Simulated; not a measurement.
Geometry optimisation, DFT PBE-D3(BJ), scalar-relativistic, plane waves, PAW.

The input (input.yaml):

```yaml
crystal:
  lattice:
    - [5.566684, 0.0, 0.0]
    - [0.0, 5.319548, 0.0]
    - [0.0, 0.0, 16.175013]
  atoms:
    - { symbol: Ho, position: [0.0, 0.5, 0.0618238], spin: 4.0 }
    - { symbol: Cr, position: [0.75, 0.0, 0.1478621], spin: 1.5 }
    - { symbol: Cr, position: [0.25, 0.0, 0.1478621], spin: 1.5 }
    - { symbol: Si, position: [0.5, 0.7211195, 0.0618238] }
    - { symbol: Si, position: [0.5, 0.2788805, 0.0618238] }
    - { symbol: C, position: [0.0, 0.0, 0.0618238] }
    - { symbol: Ho, position: [0.5, 0.5, 0.2339004], spin: 4.0 }
    - { symbol: Cr, position: [0.25, 0.0, 0.3199387], spin: 1.5 }
    - { symbol: Cr, position: [0.75, 0.0, 0.3199387], spin: 1.5 }
    - { symbol: Si, position: [0.0, 0.7211195, 0.2339004] }
    - { symbol: Si, position: [0.0, 0.2788805, 0.2339004] }
    - { symbol: C, position: [0.5, 0.0, 0.2339004] }
    - { symbol: "N", position: [0.5043944, 0.5074404, 0.4695522] }
    - { symbol: "N", position: [0.6139157, 0.3241371, 0.4757346] }
magnetization:
  spin_polarized: true
basis:
  ecutwfc: 420.0
kpoints:
  mp_grid: { grid: [4, 4, 1] }
hamiltonian:
  xc: pbe
  dispersion: d3bj
scf:
  occupations: { method: gaussian, width: 0.15 }
  lower_state_search: "off"
relax:
  f_tol: 0.03
  max_steps: 60
  adjacent_minimum: "off"
  constraints: [{ sites: [0, 3, 4, 5] }]
output:
  write_density: true
  write_potential: true
  elf: true
  volumetric_format: npy
```

Launched with:

```bash
$ dft run input.yaml --threads 4 --pin off --max-ram 10240MiB --backend cpu --events-out ev --progress --plain --runs-dir out
```

Where does it end, and by what steps?

The calculation hadn't finished when its time ran out. No Hubbard correction was used and the magnetic state wasn't searched. Limits of this set-up: coarse k mesh, thin slab, slab without dipole correction, a typed lattice constant that wasn't relaxed here. After 17 steps the energy has fallen by 1.928 eV; N13 moved furthest, 1.84 Å. Joined: Cr9–N14 (3.15 → 1.91 Å).

```tsv
step	energy less start (eV)	largest force component (eV/Å)	accepted
0	0.0000	4.256	yes
1	-0.3006	2.163	yes
2	-0.5137	4.769	yes
3	-0.6230	4.109	yes
4	-0.7380	1.018	yes
5	-0.9426	0.769	yes
6	-1.2140	1.326	yes
7	-1.5183	1.503	yes
8	-1.6774	0.926	yes
9	-1.7782	0.574	yes
10	-1.8052	0.317	yes
11	-1.8325	0.230	yes
12	-1.8595	0.242	yes
13	-1.8849	0.181	yes
14	-1.9053	0.624	yes
15	-1.9019	1.990	no
16	-1.9187	0.079	yes
17	-1.9283	0.105	yes
```

```xyz
14
Lattice="5.5667 0.0000 0.0000 0.0000 5.3195 0.0000 0.0000 0.0000 16.1750" Properties=species:S:1:pos:R:3
Ho 0.000 2.660 1.000
Cr 4.186 0.007 2.177
Cr 1.363 0.011 2.215
Si 2.783 3.836 1.000
Si 2.783 1.484 1.000
C 0.000 0.000 1.000
Ho 2.771 2.686 3.686
Cr 1.376 0.044 4.939
Cr 4.122 0.057 4.913
Si -0.035 3.860 3.767
Si -0.038 1.515 3.733
C 2.777 0.007 3.685
N 3.622 1.053 7.738
N 3.836 0.627 6.708
```

The run took 18 min on 4 threads of AMD EPYC 9R14 (Zen 4), with other jobs on the host, peak memory 2.4 GiB.
